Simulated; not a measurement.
**Molecular dynamics of CuSnP2O8**

Input:

```yaml
accuracy: low
crystal:
  lattice:
    - [5.006905, 0.0, 0.0]
    - [0.0, 6.156091, 0.0]
    - [-0.337855, 0.0, 10.150687]
  atoms:
    - { symbol: Cu, position: [0.103338, 0.25, 0.707209] }
    - { symbol: Cu, position: [0.896662, 0.75, 0.292791] }
    - { symbol: Sn, position: [0.538175, 0.75, 0.781951] }
    - { symbol: Sn, position: [0.461825, 0.25, 0.218049] }
    - { symbol: P, position: [0.589373, 0.25, 0.898161] }
    - { symbol: P, position: [0.082962, 0.75, 0.595337] }
    - { symbol: P, position: [0.917038, 0.25, 0.404663] }
    - { symbol: P, position: [0.410627, 0.75, 0.101839] }
    - { symbol: O, position: [0.325511, 0.75, 0.951249] }
    - { symbol: O, position: [0.282632, 0.25, 0.879657] }
    - { symbol: O, position: [0.724391, 0.045803, 0.831503] }
    - { symbol: O, position: [0.724391, 0.454197, 0.831503] }
    - { symbol: O, position: [0.239213, 0.943291, 0.6713] }
    - { symbol: O, position: [0.239213, 0.556709, 0.6713] }
    - { symbol: O, position: [0.778686, 0.75, 0.620323] }
    - { symbol: O, position: [0.866107, 0.25, 0.552435] }
    - { symbol: O, position: [0.133893, 0.75, 0.447565] }
    - { symbol: O, position: [0.221314, 0.25, 0.379677] }
    - { symbol: O, position: [0.760787, 0.056709, 0.3287] }
    - { symbol: O, position: [0.760787, 0.443291, 0.3287] }
    - { symbol: O, position: [0.275609, 0.545803, 0.168497] }
    - { symbol: O, position: [0.275609, 0.954197, 0.168497] }
    - { symbol: O, position: [0.717368, 0.75, 0.120343] }
    - { symbol: O, position: [0.674489, 0.25, 0.048751] }
basis:
  ecutwfc: 420.0
kpoints:
  mp_grid: { grid: [2, 2, 1] }
hamiltonian:
  xc: pbe
scf:
  occupations: { method: fermi_dirac, width: 0.05 }
  lower_state_search: "off"
  convergence: { dr2_threshold: 0.001 }
  max_iter: 72
md:
  timestep: 1.5
  n_steps: 100
  ensemble: npt_langevin
  temperature: 500.0
  initial_velocities: maxwell_boltzmann
  seed: 405720
  friction: 0.05
  pressure: 0.0
  fix_cell: [shape]
```

Run as:

```bash
$ dft run input.yaml --threads 1 --pin off --max-ram 3072MiB --backend cpu --events-out ev --progress --plain --runs-dir out
```

It starts from an unrelaxed structure (largest force component 0.47 eV/Å).

Output, in part (step lines):

```
md step     0: t =     0.00 fs  T =   479.2 K  F+E_penalty+E_count = -37402.28530061 eV  E_kin = 1.486490 eV  conserved = -37401.04637805 eV  P_inst = -3.3744 GPa  V = 312.8742 Å³  selection 1  (6 SCF iters)
md step     1: t =     1.50 fs  T =   520.9 K  F+E_penalty+E_count = -37402.25119478 eV  E_kin = 1.616047 eV  conserved = -37401.04468165 eV  P_inst = -3.3590 GPa  V = 312.8125 Å³  selection 1  (4 SCF iters)
md step     2: t =     3.00 fs  T =   559.3 K  F+E_penalty+E_count = -37402.17038202 eV  E_kin = 1.735209 eV  conserved = -37401.04352812 eV  P_inst = -3.1258 GPa  V = 312.5801 Å³  selection 1  (4 SCF iters)
md step     3: t =     4.50 fs  T =   553.5 K  F+E_penalty+E_count = -37402.05963702 eV  E_kin = 1.716973 eV  conserved = -37401.04178543 eV  P_inst = -2.8018 GPa  V = 312.2161 Å³  selection 1  (5 SCF iters)
md step     4: t =     6.00 fs  T =   572.3 K  F+E_penalty+E_count = -37401.91855842 eV  E_kin = 1.775505 eV  conserved = -37401.04226656 eV  P_inst = -2.4023 GPa  V = 311.8849 Å³  selection 1  (5 SCF iters)
md step     5: t =     7.50 fs  T =   520.5 K  F+E_penalty+E_count = -37401.76365077 eV  E_kin = 1.614607 eV  conserved = -37401.04152734 eV  P_inst = -2.0019 GPa  V = 311.5212 Å³  selection 1  (3 SCF iters)
md step     6: t =     9.00 fs  T =   467.5 K  F+E_penalty+E_count = -37401.63549815 eV  E_kin = 1.450351 eV  conserved = -37401.04195884 eV  P_inst = -1.5049 GPa  V = 311.0754 Å³  selection 1  (3 SCF iters)
md step     7: t =    10.50 fs  T =   452.0 K  F+E_penalty+E_count = -37401.51095663 eV  E_kin = 1.402362 eV  conserved = -37401.04150154 eV  P_inst = -0.9361 GPa  V = 310.6572 Å³  selection 1  (3 SCF iters)
[... lines left out ...]
```

The steps, from the saved trajectory:

```json
{"time (fs)": "0.0", "T (K)": "479", "potential energy less start (eV)": "0.000", "conserved less start (meV/atom)": "0.00", "P (GPa)": "-3.4", "volume (Å³)": "312.9"}
{"time (fs)": "4.5", "T (K)": "553", "potential energy less start (eV)": "0.226", "conserved less start (meV/atom)": "0.19", "P (GPa)": "-2.8", "volume (Å³)": "312.2"}
{"time (fs)": "9.0", "T (K)": "468", "potential energy less start (eV)": "0.650", "conserved less start (meV/atom)": "0.18", "P (GPa)": "-1.5", "volume (Å³)": "311.1"}
{"time (fs)": "13.5", "T (K)": "504", "potential energy less start (eV)": "1.047", "conserved less start (meV/atom)": "0.08", "P (GPa)": "0.4", "volume (Å³)": "309.8"}
{"time (fs)": "18.0", "T (K)": "409", "potential energy less start (eV)": "1.465", "conserved less start (meV/atom)": "0.25", "P (GPa)": "2.7", "volume (Å³)": "308.1"}
{"time (fs)": "22.5", "T (K)": "499", "potential energy less start (eV)": "1.485", "conserved less start (meV/atom)": "0.19", "P (GPa)": "3.4", "volume (Å³)": "307.3"}
{"time (fs)": "27.0", "T (K)": "504", "potential energy less start (eV)": "1.136", "conserved less start (meV/atom)": "0.12", "P (GPa)": "2.2", "volume (Å³)": "306.7"}
{"time (fs)": "31.5", "T (K)": "506", "potential energy less start (eV)": "0.934", "conserved less start (meV/atom)": "0.20", "P (GPa)": "0.9", "volume (Å³)": "306.9"}
{"time (fs)": "36.0", "T (K)": "445", "potential energy less start (eV)": "0.898", "conserved less start (meV/atom)": "0.27", "P (GPa)": "0.0", "volume (Å³)": "308.2"}
{"time (fs)": "40.5", "T (K)": "612", "potential energy less start (eV)": "0.811", "conserved less start (meV/atom)": "0.09", "P (GPa)": "-0.3", "volume (Å³)": "310.0"}
{"time (fs)": "45.0", "T (K)": "500", "potential energy less start (eV)": "0.952", "conserved less start (meV/atom)": "0.31", "P (GPa)": "-0.4", "volume (Å³)": "312.4"}
{"time (fs)": "49.5", "T (K)": "424", "potential energy less start (eV)": "0.950", "conserved less start (meV/atom)": "0.28", "P (GPa)": "-0.5", "volume (Å³)": "313.8"}
{"time (fs)": "54.0", "T (K)": "496", "potential energy less start (eV)": "0.932", "conserved less start (meV/atom)": "0.21", "P (GPa)": "-0.2", "volume (Å³)": "314.5"}
{"time (fs)": "58.5", "T (K)": "473", "potential energy less start (eV)": "1.098", "conserved less start (meV/atom)": "0.29", "P (GPa)": "-0.1", "volume (Å³)": "315.2"}
{"time (fs)": "63.0", "T (K)": "549", "potential energy less start (eV)": "1.266", "conserved less start (meV/atom)": "0.34", "P (GPa)": "-0.2", "volume (Å³)": "316.0"}
{"time (fs)": "67.5", "T (K)": "509", "potential energy less start (eV)": "1.239", "conserved less start (meV/atom)": "0.25", "P (GPa)": "-1.3", "volume (Å³)": "317.1"}
{"time (fs)": "72.0", "T (K)": "556", "potential energy less start (eV)": "1.029", "conserved less start (meV/atom)": "0.17", "P (GPa)": "-2.0", "volume (Å³)": "318.0"}
{"time (fs)": "76.5", "T (K)": "492", "potential energy less start (eV)": "0.927", "conserved less start (meV/atom)": "0.24", "P (GPa)": "-1.5", "volume (Å³)": "318.4"}
{"time (fs)": "81.0", "T (K)": "539", "potential energy less start (eV)": "1.079", "conserved less start (meV/atom)": "0.19", "P (GPa)": "-0.4", "volume (Å³)": "317.7"}
{"time (fs)": "85.5", "T (K)": "512", "potential energy less start (eV)": "1.355", "conserved less start (meV/atom)": "0.16", "P (GPa)": "0.1", "volume (Å³)": "317.1"}
{"time (fs)": "90.0", "T (K)": "485", "potential energy less start (eV)": "1.474", "conserved less start (meV/atom)": "0.11", "P (GPa)": "0.1", "volume (Å³)": "316.6"}
{"time (fs)": "94.5", "T (K)": "458", "potential energy less start (eV)": "1.477", "conserved less start (meV/atom)": "0.27", "P (GPa)": "-0.2", "volume (Å³)": "316.9"}
{"time (fs)": "99.0", "T (K)": "611", "potential energy less start (eV)": "1.222", "conserved less start (meV/atom)": "0.10", "P (GPa)": "-0.7", "volume (Å³)": "316.9"}
{"time (fs)": "103.5", "T (K)": "630", "potential energy less start (eV)": "1.033", "conserved less start (meV/atom)": "0.07", "P (GPa)": "-1.2", "volume (Å³)": "316.6"}
{"time (fs)": "108.0", "T (K)": "711", "potential energy less start (eV)": "1.144", "conserved less start (meV/atom)": "0.05", "P (GPa)": "-0.5", "volume (Å³)": "315.6"}
{"time (fs)": "112.5", "T (K)": "529", "potential energy less start (eV)": "1.174", "conserved less start (meV/atom)": "0.10", "P (GPa)": "0.0", "volume (Å³)": "315.0"}
{"time (fs)": "117.0", "T (K)": "669", "potential energy less start (eV)": "1.060", "conserved less start (meV/atom)": "0.04", "P (GPa)": "1.6", "volume (Å³)": "314.5"}
{"time (fs)": "121.5", "T (K)": "534", "potential energy less start (eV)": "1.208", "conserved less start (meV/atom)": "0.19", "P (GPa)": "2.2", "volume (Å³)": "314.3"}
{"time (fs)": "126.0", "T (K)": "406", "potential energy less start (eV)": "1.520", "conserved less start (meV/atom)": "0.38", "P (GPa)": "2.1", "volume (Å³)": "314.2"}
{"time (fs)": "130.5", "T (K)": "438", "potential energy less start (eV)": "1.445", "conserved less start (meV/atom)": "0.25", "P (GPa)": "1.3", "volume (Å³)": "314.4"}
{"time (fs)": "135.0", "T (K)": "449", "potential energy less start (eV)": "1.268", "conserved less start (meV/atom)": "0.27", "P (GPa)": "0.7", "volume (Å³)": "313.9"}
{"time (fs)": "139.5", "T (K)": "514", "potential energy less start (eV)": "1.199", "conserved less start (meV/atom)": "0.35", "P (GPa)": "1.2", "volume (Å³)": "313.8"}
{"time (fs)": "144.0", "T (K)": "553", "potential energy less start (eV)": "1.179", "conserved less start (meV/atom)": "0.21", "P (GPa)": "2.3", "volume (Å³)": "313.5"}
{"time (fs)": "148.5", "T (K)": "463", "potential energy less start (eV)": "1.274", "conserved less start (meV/atom)": "0.38", "P (GPa)": "2.5", "volume (Å³)": "314.5"}
```

All steps were run. The conserved energy stayed within 0.45 meV per atom of its start (net change 0.31 meV per atom), so the integration is sound. A run of 0.15 ps of so small a system gives no equilibrium averages. The SCF threshold is loose, so the forces are noisy. Limits of this set-up: coarse k mesh, low accuracy level. The cell's volume went from 313 to 315 Å³.

Mean squared displacements from the first frame to the last, about the centre of mass, the cell's change included: Cu 0.03 Å², Sn 0.03 Å², P 0.02 Å², O 0.02 Å².

Last frame:

```xyz
24
Lattice="5.0188 0.0000 0.0000 0.0000 6.1707 0.0000 -0.3387 0.0000 10.1747" Properties=species:S:1:pos:R:3
Cu 0.452 1.598 7.235
Cu 4.404 4.699 3.292
Sn 2.459 4.614 8.131
Sn 2.235 1.446 2.143
P 2.703 1.559 9.162
P 0.197 4.806 6.339
P 4.614 1.568 4.225
P 2.036 4.627 1.196
O 1.439 4.899 9.866
O 1.211 1.675 9.021
O 3.288 0.297 8.582
O 3.348 2.864 8.596
O 1.098 5.927 6.991
O 0.947 3.557 6.994
O 3.795 4.749 6.682
O 4.262 1.634 5.693
O 0.440 4.651 4.827
O 1.157 1.657 3.960
O 3.775 0.387 3.483
O 3.762 2.709 3.466
O 1.306 3.365 1.798
O 1.308 5.821 1.966
O 3.446 4.662 1.542
O 3.384 1.659 0.543
```

The run took 6.4 min on 1 thread of Intel(R) Xeon(R) 6975P-C (Granite Rapids), on a shared host, peak memory 0.77 GiB.
